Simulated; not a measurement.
# FeCo3: further runs on the relaxed cell

The task, for FeCo3: relax it again with other functionals.

Computed with an electronic-structure code (DFT PBE, scalar-relativistic, plane waves, PAW, unless a step's input says otherwise).

1 further run of the same task is left out (set aside as unsound or not needed).

## 1. The system as given

The structure is cubic, space group Pm-3m (No. 221). The conventional cell has a = 3.545 Å, b = 3.545 Å, c = 3.545 Å, α = 90.00°, β = 90.00°, γ = 90.00°. Fe (site symmetry m-3m) is surrounded by 12 Co at 2.51 Å. Co (site symmetry 4/mmm) has 4 Fe at 2.51 Å and 8 Co at 2.51 Å as nearest neighbours.

As a file:

```cif
data_structure
_symmetry_space_group_name_H-M 'P 1'
_symmetry_Int_Tables_number 1
_cell_length_a 3.5450
_cell_length_b 3.5450
_cell_length_c 3.5450
_cell_angle_alpha 90.000
_cell_angle_beta 90.000
_cell_angle_gamma 90.000
_cell_volume 44.55
loop_
_atom_site_label
_atom_site_type_symbol
_atom_site_fract_x
_atom_site_fract_y
_atom_site_fract_z
_atom_site_occupancy
Fe1 Fe 0.00000 0.00000 0.00000 1
Co1 Co 0.50000 0.50000 0.00000 1
Co2 Co 0.50000 0.00000 0.50000 1
Co3 Co 0.00000 0.50000 0.50000 1
```

It goes back to an entry of the Materials Project, which need not be the stable form.

It is the result of an earlier relaxation at this level (volume 11.14 Å³/atom; gap on the mesh: none (metal), site moments up to 2.6 μB).

## 2. The cell under PBEsol

Contents of input.yaml:

```yaml
crystal:
  lattice:
    - [3.5450482607, 0.0, 0.0]
    - [0.0, 3.5450482607, 0.0]
    - [0.0, 0.0, 3.5450482607]
  atoms:
    - { symbol: Fe, position: [0.0, 0.0, 0.0], spin: 2.89 }
    - { symbol: Co, position: [0.5, 0.5, 0.0], spin: 1.86 }
    - { symbol: Co, position: [0.5, 0.0, 0.5], spin: 1.86 }
    - { symbol: Co, position: [0.0, 0.5, 0.5], spin: 1.86 }
basis:
  ecutwfc: 420
kpoints:
  mp_grid: { grid: [12, 12, 12] }
hamiltonian:
  xc: pbesol
scf:
  occupations: { method: gaussian, width: 0.1 }
output:
  forces: true
  stress: true
  eigenvalues: true
  populations: true
  write_density: true
  write_potential: true
  elf: true
  volumetric_format: npy
magnetization:
  spin_polarized: true
relax:
  adjacent_minimum: "off"
  f_tol: 0.005
  max_steps: 50
  cell: { stress_tol: 0.05 }
```

Launch:

```sh
> dft run input.yaml --threads 1 --pin off --max-ram 2560MiB --backend cpu --events-out ev --progress --plain --runs-dir out
```

Standard output:

```text
Warning: RAYON_NUM_THREADS=1 ignored (pool sized by the plan → 1); use --threads N
Engine: dft, x86_64-unknown-linux-gnu
Pseudopotentials: kind: paw
Pseudopotential: Fe, paw, valence charge 16, recommended cutoff 420 eV (normal), Fe.paw
Pseudopotential: Co, paw, valence charge 17, recommended cutoff 420 eV (normal), Co.paw
Functional definition: PBEsol
  exchange = pbesol_x
  correlation = pbesol_c
Crystal: 4 atoms, lattice volume = 44.552 Å³
Basis set: ecut = 420 eV, 895 PW (Γ), exchange–correlation on 48×48×48 points (8 copies of the dense FFT grid, shifted against one another)
Bands: 46, of which v1, the nominal top of the filled ones, is band 34 counted from 1 (33 counted from 0)
Symmetry: 48 space group operations
Space group: Pm-3m (ITA 221), of the structure as read, at distance tolerance 3.5e-5 Å
Magnetic group: BNS 221.92 (UNI 1594), of the structure as read, at distance tolerance 3.5e-5 Å
k-points: 84 of 1728
Non-local potential: Fe, projectors of the file, l = 0: 3, l = 1: 2, l = 2: 3, l = 3: 1
Non-local potential: Co, projectors of the file, l = 0: 3, l = 1: 2, l = 2: 3, l = 3: 1
PAW form: soft (Blöchl's): semilocal exchange-correlation on the pseudo side does not see the compensation charge
PAW frozen core: Fe, regenerated for the run's functional, and the local potential with it (the file was generated under x = pbe(κ = 0.804, μ = 0.2195149727645171), c = pbe(β = 0.06672455060314922))
PAW frozen core: Co, regenerated for the run's functional, and the local potential with it (the file was generated under x = pbe(κ = 0.804, μ = 0.2195149727645171), c = pbe(β = 0.06672455060314922))
PAW one-centre angular grid: Fe, 590 points (default); XC on 64 Gauss nodes
PAW one-centre angular grid: Co, 590 points (default); XC on 64 Gauss nodes
Initial density: superposition of atomic densities (chi_scale 0.1, normalization cell)
Starting moments: Σ|m| = 8.47 μB on 4 of 4 sites
Initial wavefunctions: pseudopotential atomic-orbital guess
Functional: x = pbesol(κ = 0.804, μ = 0.12345679012345678), c = pbesol(β = 0.046)
SCF iter   1: F=—  HF=-19727.215883 eV  |F-HF|=—  |Δ(HF+E_count)|=         —  Δρ=9.68e-2 (↑5.33e-2 ↓9.68e-2)  dr2=5.71e0  dr2_m=2.76e-1  M=7.775 μB ∫|m|=7.999 μB  β_m=0.30  ethr=3.10e-3  ⟨swp⟩=5.5  Hψ=24778  notcnv=0  defer=154
Mixer restart at iter 1: flushing history
preconditioner: auto → Kerker (q_TF=auto, 2.920 Å⁻¹)  [metal: Δε(μ)=0.001 eV  Ē_g=8.769 eV  σ=0.100 eV  W_gap=0.00  n_scr=18 (ndim 8)  ℏωp=32.9 eV  f_vac=0.000  D(μ)=3.96/eV (n_scr^D=56)]
spin=Collinear: Kerker preconditioning applied to the charge; magnetization (m = ρ↑ − ρ↓) channel mixes plain (no charge-response kernel on spin).
SCF iter   2: F=—  HF=-19725.297550 eV  |F-HF|=—  |Δ(HF+E_count)|=    1.92e0  Δρ=4.06e-2 (↑1.34e-2 ↓4.06e-2)  dr2=4.76e-1  dr2_m=2.27e-1  M=7.824 μB ∫|m|=8.108 μB  β_m=0.36  ethr=3.10e-3  ⟨swp⟩=2.2  Hψ=13185  notcnv=0  defer=775
SCF iter   3: F=—  HF=-19726.308325 eV  |F-HF|=—  |Δ(HF+E_count)|=    1.01e0  Δρ=1.86e-2 (↑1.86e-2 ↓1.37e-2)  dr2=3.31e-2  dr2_m=8.62e-2  M=7.765 μB ∫|m|=8.124 μB  β_m=0.58  ethr=7.11e-4  ⟨swp⟩=2.0  Hψ=9384  notcnv=0  defer=776
SCF iter   4: F=—  HF=-19727.442324 eV  |F-HF|=—  |Δ(HF+E_count)|=         —  Δρ=1.50e-2 (↑1.20e-2 ↓1.50e-2)  dr2=1.79e-1  dr2_m=7.83e-3  M=7.579 μB ∫|m|=8.018 μB  β_m=0.58  ethr=4.94e-5  ⟨swp⟩=2.1  Hψ=14881  notcnv=0  defer=777
Mixer restart at iter 4: flushing history
SCF iter   5: F=—  HF=-19727.635686 eV  |F-HF|=—  |Δ(HF+E_count)|=   1.93e-1  Δρ=5.69e-3 (↑5.69e-3 ↓4.55e-3)  dr2=1.42e-2  dr2_m=4.51e-3  M=7.502 μB ∫|m|=7.969 μB  β_m=0.60  ethr=4.94e-5  ⟨swp⟩=2.0  Hψ=15234  notcnv=0  defer=773
SCF iter   6: F=—  HF=-19727.660513 eV  |F-HF|=—  |Δ(HF+E_count)|=   2.48e-2  Δρ=7.60e-3 (↑3.24e-3 ↓7.60e-3)  dr2=3.74e-2  dr2_m=3.10e-3  M=7.456 μB ∫|m|=7.940 μB  β_m=0.55  ethr=2.12e-5  ⟨swp⟩=2.0  Hψ=14421  notcnv=0  defer=782
SCF iter   7: F=—  HF=-19727.670378 eV  |F-HF|=—  |Δ(HF+E_count)|=   9.87e-3  Δρ=2.66e-3 (↑2.50e-3 ↓2.66e-3)  dr2=5.17e-3  dr2_m=1.89e-4  M=7.412 μB ∫|m|=7.913 μB  β_m=0.68  ethr=2.12e-5  ⟨swp⟩=2.0  Hψ=14728  notcnv=0  defer=774
SCF iter   8: F=—  HF=-19727.671330 eV  |F-HF|=—  |Δ(HF+E_count)|=   9.52e-4  Δρ=1.85e-3 (↑1.85e-3 ↓1.85e-3)  dr2=2.24e-3  dr2_m=2.12e-4  M=7.411 μB ∫|m|=7.911 μB  β_m=0.75  ethr=7.72e-6  ⟨swp⟩=2.1  Hψ=11249  notcnv=0  defer=781
SCF iter   9: F=—  HF=-19727.670874 eV  |F-HF|=—  |Δ(HF+E_count)|=   4.56e-4  Δρ=7.32e-4 (↑5.49e-4 ↓7.32e-4)  dr2=5.59e-4  dr2_m=1.29e-5  M=7.422 μB ∫|m|=7.920 μB  β_m=0.80  ethr=3.34e-6  ⟨swp⟩=2.0  Hψ=13381  notcnv=0  defer=779
SCF iter  10: F=—  HF=-19727.671071 eV  |F-HF|=—  |Δ(HF+E_count)|=   1.97e-4  Δρ=2.70e-4 (↑7.89e-5 ↓2.70e-4)  dr2=2.58e-5  dr2_m=7.06e-6  M=7.415 μB ∫|m|=7.915 μB  β_m=0.79  ethr=8.35e-7  ⟨swp⟩=2.0  Hψ=10311  notcnv=0  defer=781
SCF iter  11: F=—  HF=-19727.671086 eV  |F-HF|=—  |Δ(HF+E_count)|=   1.49e-5  Δρ=1.95e-4 (↑4.98e-5 ↓1.95e-4)  dr2=1.63e-5  dr2_m=3.20e-6  M=7.414 μB ∫|m|=7.914 μB  β_m=0.89  ethr=3.85e-8  ⟨swp⟩=2.4  Hψ=11143  notcnv=0  defer=781
SCF iter  12: F=—  HF=-19727.671090 eV  |F-HF|=—  |Δ(HF+E_count)|=   3.54e-6  Δρ=3.48e-5 (↑7.38e-6 ↓3.48e-5)  dr2=5.80e-7  dr2_m=1.13e-7  M=7.413 μB ∫|m|=7.914 μB  β_m=0.95  ethr=2.44e-8  ⟨swp⟩=1.8  Hψ=9735  notcnv=0  defer=781
SCF iter  13: F=—  HF=-19727.671090 eV  |F-HF|=—  |Δ(HF+E_count)|=   5.50e-8  Δρ=8.37e-6 (↑4.84e-6 ↓8.37e-6)  dr2=4.24e-8  dr2_m=2.59e-9  M=7.413 μB ∫|m|=7.914 μB  β_m=0.97  ethr=8.66e-10  ⟨swp⟩=2.1  Hψ=11398  notcnv=0  defer=781
SCF iter  14: F=-19727.671090 eV  HF=-19727.671090 eV  |F-HF|=9.06e-9  |Δ(HF+E_count)|=   1.26e-8  Δρ=3.36e-6 (↑1.38e-6 ↓3.36e-6)  dr2=1.02e-8  dr2_m=5.61e-10  M=7.413 μB ∫|m|=7.914 μB  ethr=6.32e-11  ⟨swp⟩=10.2  Hψ=47770  notcnv=0
SCF 1 converged in 14 iterations: F = -19727.671090 eV  dr2 = 1.02e-8
relax step   1: F+E_penalty+E_count = -19727.67108971 eV  Δ(F+E_penalty+E_count) = +0.000e0 eV  max|allowed force component| = 4.991e-28 eV/Å  Δτ_max = 0.0000 Å  P = -9.870 GPa  Ω = 44.552 Å³  (14 SCF iters, dr2 threshold 1.00e-7 eV, accepted)
[... from here on, the SCF cycles and remarks between the steps are left out ...]
relax step   2: F+E_penalty+E_count = -19727.72801008 eV  Δ(F+E_penalty+E_count) = -5.692e-2 eV  max|allowed force component| = 6.429e-29 eV/Å  Δτ_max = 0.0000 Å  P = -4.650 GPa  Ω = 43.341 Å³  energy of the carried Pulay correction = +1.376e-3 eV  (11 SCF iters, dr2 threshold 4.00e-7 eV, accepted)
relax step   3: F+E_penalty+E_count = -19727.74241312 eV  Δ(F+E_penalty+E_count) = -1.440e-2 eV  max|allowed force component| = 1.256e-29 eV/Å  Δτ_max = 0.0000 Å  P = +0.653 GPa  Ω = 42.316 Å³  energy of the carried Pulay correction = +2.570e-3 eV  (11 SCF iters, dr2 threshold 4.00e-7 eV, accepted)
relax step   4: F+E_penalty+E_count = -19727.74251633 eV  Δ(F+E_penalty+E_count) = -1.032e-4 eV  max|allowed force component| = 1.210e-28 eV/Å  Δτ_max = 0.0000 Å  P = +0.008 GPa  Ω = 42.433 Å³  energy of the carried Pulay correction = +2.432e-3 eV  (9 SCF iters, dr2 threshold 4.00e-7 eV, accepted)
relax step   5: F+E_penalty+E_count = -19727.74066415 eV  Δ(F+E_penalty+E_count) = +1.852e-3 eV  max|allowed force component| = 1.146e-28 eV/Å  Δτ_max = 0.0000 Å  P = -0.056 GPa  Ω = 42.433 Å³  stress off target by 5.60e-2 GPa  SCF on the basis re-selected at this cell (its energy is not comparable with the rows above)  (11 SCF iters)
relax step   6: F+E_penalty+E_count = -19727.74067775 eV  Δ(F+E_penalty+E_count) = -1.360e-5 eV  max|allowed force component| = 1.299e-28 eV/Å  Δτ_max = 0.0000 Å  P = +0.000 GPa  Ω = 42.423 Å³  energy of the carried Pulay correction = +1.182e-5 eV  (7 SCF iters, dr2 threshold 7.84e-9 eV, accepted)
relax step   7: F+E_penalty+E_count = -19727.74066147 eV  Δ(F+E_penalty+E_count) = +1.628e-5 eV  max|allowed force component| = 1.941e-28 eV/Å  Δτ_max = 0.0000 Å  P = -0.000 GPa  Ω = 42.423 Å³  stress off target by 3.32e-4 GPa  SCF on the basis re-selected at this cell (its energy is not comparable with the rows above)  (7 SCF iters)
basis re-selected at this cell: Δ(F+E_penalty+E_count) = +1.628e-5 eV, ΔP = -0.000 GPa vs the last step (what re-selecting the basis moved, of the pressure what is left beyond the Pulay correction that the steps carried, after the strain that the cell walked since its last selection, with what the two solves' SCF thresholds leave and, on support functions, any second-order correction that the steps lacked; it is no measure of the basis error at this ecutwfc). This SCF's stress stands 3.32e-4 GPa from its target on what of the cell is left free (relax.cell.stress_tol is 5.00e-2 GPa) and its largest allowed force component is 1.94e-28 eV/Å (relax.f_tol is 5.00e-3 eV/Å): within both
SCF converged after 7 iterations
Magnetization: 7.1831 μB (37.0915 up, 29.9085 down)
Absolute magnetization: 7.6374 μB (∫|ρ↑−ρ↓|, with the PAW one-centre terms)
Spin contamination: 0.1045 ħ² per cell (⟨S²⟩ above its minimum at these occupations)
Per-site moments (μB) at R_I (Å): [(2.5207990525046733, 1.017283577622166), (1.6173817064455296, 1.017283577622166), (1.6173817064455283, 1.017283577622166), (1.617381706445529, 1.017283577622166)]
Free energy (F): -19727.740661 eV
Harris-Foulkes:  -19727.740661 eV  (|F-HF|=1.09e-11)
Internal energy: -19727.720793 eV  (E = F + TS)
E sigma→0 (E₀):  -19727.730727 eV
Entropy (-TS):   -0.019869 eV (-4.967 meV/atom)
Fermi energy:    19.301959 eV
--- Per-component energies (eV) ---
  E_band       = -897.858211
  E_kinetic    = 1715.961346
  E_local      = -10387.689095  (includes V_loc(G=0)·N_el)
  E_nonlocal   = 1587.446254
  E_hartree    = 4356.377309
  E_xc         = -591.790318
  E_vxc        = -766.863250  (∫ρ·V_xc dr)
  E_paw        = -5783.322042  (= ΣΔE_a)
  E_vpaw       = -1759.469575  (= ΣTr[D̂ρ^β])
  E_aug_tail   = 0.001184  (compensation charges beyond the density's cutoff)
  E_ewald      = -10625.449890
  E_core_change = 0.744459  (= ΣΔE_core)
  E_smearing   = -0.019869  (= −TS)
  E_closure    = -0.000000  (closes the sum)
  Σ components = -19727.740661   (vs F -19727.740661, Δ=0.00e0)
--- Forces (eV/Å), atoms counted from 1 ---
  atom   1  Fe    -0.00000000    -0.00000000     0.00000000
  atom   2  Co     0.00000000    -0.00000000    -0.00000000
  atom   3  Co    -0.00000000    -0.00000000     0.00000000
  atom   4  Co    -0.00000000     0.00000000    -0.00000000
  max |Σ_I F_I| component: 1.66e-28 eV/Å
--- Stress (GPa, compression-positive) ---
       -0.000332       0.000000      -0.000000
        0.000000      -0.000332      -0.000000
       -0.000000      -0.000000      -0.000332
  P = ⅓ Tr σ = -0.0003 GPa (-0.003 kbar)
--- Band table (eV; the first three rows and the last of 168) ---
  k-point 0 ↑: bands = ["-76.3866", "-76.3251", "-76.3251", "-68.7009", "-39.8890", "-39.8890", "-39.8890", "-39.7030", "-39.7030", "-39.7030", "-39.6464", "-39.6464", "-39.6464", "-34.8757", "-34.8757", "-34.8757", "10.0828", "13.8209", "13.8209", "13.9605", "14.5751", "14.5751", "14.5751", "16.6991", "16.6991", "16.6991", "17.8310", "17.8310", "18.6300", "18.7359", "18.7359", "19.0032", "19.0032", "19.0032", "19.2382", "19.2382", "19.2382", "21.8230", "21.8230", "21.8230", "29.2567", "29.2567", "29.3774", "34.1269", "34.1269", "34.1269"]
[... 3 lines left out ...]
--- Relaxed structure (5 steps of the walk, 5 accepted, 2 SCFs on fresh bases) ---
  F+E_penalty+E_count = -19727.74066147 eV   max|allowed force component| = 1.941e-28 eV/Å   (the final SCF, on the basis selected at the relaxed cell)
  cell:  # Å, volume = 42.4228 Å³
    - [3.4876514721277343, -8.425943506694157e-35, 2.648153673532449e-34]
    - [-8.425943506694157e-35, 3.4876514721277343, 0.0]
    - [-1.8456828633711013e-34, 0.0, 3.4876514721277343]
  atoms:
    - { symbol: Fe, position: [2.0825475171457828e-34, 4.527277211114083e-36, -1.3581831633553726e-35] }
    - { symbol: Co, position: [0.49999999999999994, 0.49999999999999994, -1.3581831633535193e-35] }
    - { symbol: Co, position: [0.49999999999999994, -1.3581831633609378e-35, 0.49999999999999994] }
    - { symbol: Co, position: [-1.5392742518026044e-34, 0.49999999999999994, 0.49999999999999994] }
--- Löwdin populations: 4 sites ---
  site symbol       q [e]    m [muB]
     0     Fe     15.7994     2.5728
     1     Co     16.7684     1.6129
     2     Co     16.7684     1.6129
     3     Co     16.7684     1.6129
  spilling = 0.013366 (of n_electrons = 67.000000)
```

It took 1.9 min on 1 thread of Intel Xeon Platinum 8488C (Sapphire Rapids), shared host; peak memory 0.6 GiB.

Step by step:

```
step  energy from step 1 (eV/cell)  largest force component (eV/Å)  pressure (GPa)  volume (Å³)
   1                        0.0000                          0.0000           -9.87        44.55
   2                       -0.0569                          0.0000           -4.65        43.34
   3                       -0.0713                          0.0000            0.65        42.32
   4                       -0.0714                          0.0000            0.01        42.43
   5                       -0.0696                          0.0000           -0.06        42.43
   6                       -0.0696                          0.0000            0.00        42.42
   7                       -0.0696                          0.0000            0.00        42.42
```

Step 1 is the start. Steps 5, 7 each repeat the geometry before them on a plane-wave basis chosen anew, so the energy can jump there without any move.

|  | before | after | change |
| --- | --- | --- | --- |
| a (Å) | 3.545 | 3.488 | -1.6 % |
| b (Å) | 3.545 | 3.488 | -1.6 % |
| c (Å) | 3.545 | 3.488 | -1.6 % |
| volume (Å³/atom) | 11.14 | 10.61 | -4.8 % |
| shortest distance (Å) | 2.507 | 2.466 | -1.6 % |
| space group (0.01 Å) | Pm-3m | Pm-3m | same |

The run keeps the 48 symmetry operations of the start, so it could not have lowered the symmetry.

Per atom:

```csv
atom,moment in the atom's sphere (μB),Löwdin electrons
Fe1,2.52,15.80
Co2,1.62,16.77
Co3,1.62,16.77
Co4,1.62,16.77
```

The Löwdin counts miss 0.90 of the 67 electrons, which the atomic orbitals do not span, so they are no charges.

Density in a lattice plane of the grid's cell (edges 3.49 and 3.49 Å, at 0.000 of the third edge), which holds Fe and Co.

Values in e/Å³, 12 rows by 12 columns:
```
20.45 12.18  2.95  0.63  0.28  0.24  0.23  0.24  0.28  0.63  2.95 12.18
 4.57  2.95  0.92  0.42  0.30  0.29  0.27  0.29  0.30  0.42  0.92  2.95
 0.81  0.63  0.42  0.37  0.44  0.66  0.82  0.66  0.44  0.37  0.42  0.63
 0.28  0.28  0.30  0.44  0.98  2.67  4.10  2.67  0.98  0.44  0.30  0.28
 0.23  0.24  0.29  0.66  2.67 13.80 27.02 13.80  2.67  0.66  0.29  0.24
 0.24  0.23  0.27  0.82  4.10 27.02 56.84 27.02  4.10  0.82  0.27  0.23
 0.23  0.24  0.29  0.66  2.67 13.80 27.02 13.80  2.67  0.66  0.29  0.24
 0.28  0.28  0.30  0.44  0.98  2.67  4.10  2.67  0.98  0.44  0.30  0.28
 0.81  0.63  0.42  0.37  0.44  0.66  0.82  0.66  0.44  0.37  0.42  0.63
 4.57  2.95  0.92  0.42  0.30  0.29  0.27  0.29  0.30  0.42  0.92  2.95
20.45 12.18  2.95  0.63  0.28  0.24  0.23  0.24  0.28  0.63  2.95 12.18
35.59 20.45  4.57  0.81  0.28  0.23  0.24  0.23  0.28  0.81  4.57 20.45
```
Columns run along the first of these edges and rows up along the second, over one cell in 12 and 12 even steps from the bottom left corner. Atoms in the plane (fractional): Fe at (0.00, 1.00), Co at (0.50, 0.50).

ELF in the same plane.

Ten even steps from ' ' (0.15) to '@' (0.98):
```
%%##**++--..      ....::::::....      ..--++**##
****++==::      ..................      ::==++**
====--::..      ..................      ..::--==
::....        ....              ....        ....
            ....                  ....          
        ......      ..........      ......      
    ........      ::--======--::      ........  
..........      ..==**##%%##**==..      ........
::::....      ..::**%%@@@@@@%%**::..      ....::
::::....      ..--**%%@@@@@@%%**--..      ....::
::::....      ..::**%%@@@@@@%%**::..      ....::
..........      ..==**##%%##**==..      ........
    ........      ::--======--::      ........  
        ......      ..........      ......      
            ....                  ....          
::....        ....              ....        ....
====--::..      ..................      ..::--==
****++==::      ..................      ::==++**
%%##**++--..      ....::::::....      ..--++**##
%%%%##++--..      ....::::::....      ..--++##%%
```
Columns run along the first of these edges and rows up along the second, over one cell in 24 and 20 even steps from the bottom left corner. Atoms in the plane (fractional): Fe at (0.00, 1.00), Co at (0.50, 0.50).

Both are smooth fields of the valence electrons: close to the nuclei they are not physical.

Spin density (up less down) in a lattice plane of the grid's cell (edges 3.49 and 3.49 Å, at 0.000 of the third edge), which holds Fe and Co.

Ten even steps from '0' (-0.02 e/Å³) to '9' (7.27 e/Å³):
```
754210000000000000001245
432100000000000000000123
111000000000000000000011
000000000000000000000000
000000000000000000000000
000000000000000000000000
000000000000100000000000
000000000012321000000000
000000000135653100000000
000000000147974100000000
000000000135653100000000
000000000012321000000000
000000000000100000000000
000000000000000000000000
000000000000000000000000
000000000000000000000000
111000000000000000000011
432100000000000000000123
754210000000000000001245
975210000000000000001257
```
Columns run along the first of these edges and rows up along the second, over one cell in 24 and 20 even steps from the bottom left corner. Atoms in the plane (fractional): Fe at (0.00, 1.00), Co at (0.50, 0.50).

[end of part 1 of 2]
